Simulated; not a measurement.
# SnCl (P6_3mc): equation of state with a fit, by script

Where is the equilibrium volume of SnCl (P6_3mc), and how stiff is it? A script is to give an equation of state with a fit; the system is SnCl (P6_3mc).

Computed with the Python package of the program. Level of theory: DFT r2SCAN, plane waves, PAW.

### Step 1. Starting point

The structure is hexagonal, space group P6_3mc (No. 186). Conventional cell: a = 3.498 Å, b = 3.498 Å, c = 10.062 Å, α = 90.00°, β = 90.00°, γ = 120.00°. Sn (site symmetry 3m) has 1 Cl at 2.68 Å in its first shell of neighbours. Cl (site symmetry 3m) has 1 Sn at 2.68 Å in its first shell of neighbours.

No structure file is read: the coordinates are typed or built in the script.

### Step 2. Script

File eos.py:

```python
# -*- coding: utf-8 -*-
'''Equation of state of SnCl.'''

import argparse
import warnings

import dft
from ase.eos import EquationOfState
from ase.units import GPa
import numpy as np

parser = argparse.ArgumentParser(description='Equation of state of SnCl.')
parser.add_argument('--smearing-width', type=float, required=True, help='smearing width (eV)')
parser.add_argument('--cutoff-ev', type=float, required=True, help='plane-wave cutoff (eV)')
parser.add_argument('--kgrid', type=int, nargs=3, required=True, help='k-point sampling')
args = parser.parse_args()

vectors0 = np.array([
    [3.497546, 0.0, 0.0],
    [-1.748773, 3.028963, 0.0],
    [0.0, 0.0, 10.062209],
])
sites = [
    ('Sn', [1 / 3, 2 / 3, 0.32051]),
    ('Sn', [2 / 3, 1 / 3, 0.82051]),
    ('Cl', [1 / 3, 2 / 3, 0.054491]),
    ('Cl', [2 / 3, 1 / 3, 0.554491]),
]


def make_crystal(cell):
    crystal = dft.Crystal(lattice=dft.Lattice.of(cell))
    for symbol, position in sites:
        crystal = crystal.atom(symbol, position)
    return crystal


def main():
    warnings.simplefilter('ignore', dft.DeckWarning)

    # uniform scaling of the cell
    volumes, energies = [], []
    for scale in np.linspace(0.94, 1.06, 7):
        cell = vectors0 * scale ** (1 / 3)
        calc = (
            make_crystal(cell).calculation()
            .occupations(dft.OccupationsMethod.FERMI_DIRAC, width=args.smearing_width)
            .functional(dft.Functional.R2SCAN)
            .pseudopotentials('paw')
            .basis(args.cutoff_ev)
            .kpoints(*args.kgrid)
        )
        data = calc.run().report
        volumes.append(abs(np.linalg.det(cell)) / len(sites))
        energies.append(data['free_energy_ev'] / len(sites))
        print(f'V = {volumes[-1]:8.4f} A^3/atom  F = {energies[-1]:.5f} eV/atom')

    eos = EquationOfState(volumes, energies, eos='birchmurnaghan')
    v0, e0, bulk = eos.fit()
    print(f'V0 = {v0:.4f} A^3/atom, E0 = {e0:.5f} eV/atom, B = {bulk / GPa:.1f} GPa')
    eos.plot('eos.png')


if __name__ == '__main__':
    main()
```

### Step 3. The calls as engine input

The package turns the script's settings into the engine's input (first run):

```yaml
crystal:
  lattice:
    - [3.426147476193677, 0.0, 0.0]
    - [-1.7130737380968386, 2.9671300786134136, 0.0]
    - [0.0, 0.0, 9.856800159392701]
  atoms:
    - { symbol: Sn, position: [0.3333333333333333, 0.6666666666666666, 0.32051] }
    - { symbol: Sn, position: [0.6666666666666666, 0.3333333333333333, 0.82051] }
    - { symbol: Cl, position: [0.3333333333333333, 0.6666666666666666, 0.054491] }
    - { symbol: Cl, position: [0.6666666666666666, 0.3333333333333333, 0.554491] }
basis:
  ecutwfc: 600.0
kpoints:
  mp_grid:
    grid: [8, 8, 3]
hamiltonian:
  xc: r2scan
  pseudopotentials:
    kind: paw
scf:
  occupations:
    method: fermi_dirac
    width: 0.1
```

### Step 4. Launch

Started as:

```
$ python eos.py --smearing-width 0.1 --cutoff-ev 600.0 --kgrid 8 8 3
```

The log of the run:

```text
V =  25.0506 A^3/atom  F = -3561.65485 eV/atom
V =  25.5836 A^3/atom  F = -3561.65784 eV/atom
V =  26.1166 A^3/atom  F = -3561.65759 eV/atom
V =  26.6496 A^3/atom  F = -3561.65447 eV/atom
V =  27.1826 A^3/atom  F = -3561.64877 eV/atom
V =  27.7156 A^3/atom  F = -3561.64078 eV/atom
V =  28.2486 A^3/atom  F = -3561.63075 eV/atom
V0 = 25.8049 A^3/atom, E0 = -3561.65811 eV/atom, B = 44.8 GPa
```

Wall time 71 s (1 thread of Arm Neoverse V2, shared host); peak memory 0.66 GiB.

### Step 5. Inputs of later runs

The engine's inputs for some of the other runs:

Run 3, against run 1:

```diff
@@ -3,3 +3,3 @@
-    - [3.426147476193677, 0.0, 0.0]
-    - [-1.7130737380968386, 2.9671300786134136, 0.0]
-    - [0.0, 0.0, 9.856800159392701]
+    - [3.4740718296223574, 0.0, 0.0]
+    - [-1.7370359148111787, 3.0086337767304348, 0.0]
+    - [0.0, 0.0, 9.994675361145372]
```

Run 4, against run 1:

```diff
@@ -3,3 +3,3 @@
-    - [3.426147476193677, 0.0, 0.0]
-    - [-1.7130737380968386, 2.9671300786134136, 0.0]
-    - [0.0, 0.0, 9.856800159392701]
+    - [3.497546, 0.0, 0.0]
+    - [-1.748773, 3.028963, 0.0]
+    - [0.0, 0.0, 10.062209]
```

Run 6, against run 1:

```diff
@@ -3,3 +3,3 @@
-    - [3.426147476193677, 0.0, 0.0]
-    - [-1.7130737380968386, 2.9671300786134136, 0.0]
-    - [0.0, 0.0, 9.856800159392701]
+    - [3.5435716201936454, 0.0, 0.0]
+    - [-1.7717858100968227, 3.0688223472733753, 0.0]
+    - [0.0, 0.0, 10.194621671554021]
```

### Step 6. Run by run

The 7 runs, in the order started:

```csv
run,volume (Å³/atom),energy from run 2 (meV/atom),SCF cycles,CPU time (s)
1,25.051,2.99,7,9.5
2,25.584,0.00,7,9.3
3,26.117,0.24,7,10
4,26.650,3.37,7,11
5,27.183,9.07,7,9.1
6,27.716,17.06,7,9.4
7,28.249,27.09,7,9.5
```

Energies are free energies F = E - TS of the smeared occupations. 

### Step 7. Outcome

| quantity | value |
| --- | --- |
| runs compared | 7 |
| range of energy | 27.09 meV/atom |
| lowest point, volume (Å³/atom) | 25.584 |
| equilibrium volume (fit) | 25.80 Å³/atom |
| bulk modulus (fit) | 45 GPa |

**Reading.** A third-order Birch-Murnaghan fit through the 7 points has its minimum at 25.80 Å³ an atom, 3.2 % below the typed cell, with a bulk modulus of 45 GPa and dB/dP = 4.6. From that minimum the energy rises by 3.3 meV an atom on the compressed side and 27.4 meV on the expanded side. The window is off centre, so dB/dP is rough. Notes:
- Shape and fractional positions are held along the curve, so the bulk modulus is an upper value where they are free to relax, by a factor of two or more in layered or hydrogen-bonded cells.
- For a metal this k-point mesh is coarse: on a finer one energies can move by several to tens of meV an atom and pressures by half a GPa or more, differences at one mesh by less.
- This cell is a computed structure, which may not be the phase found in nature.
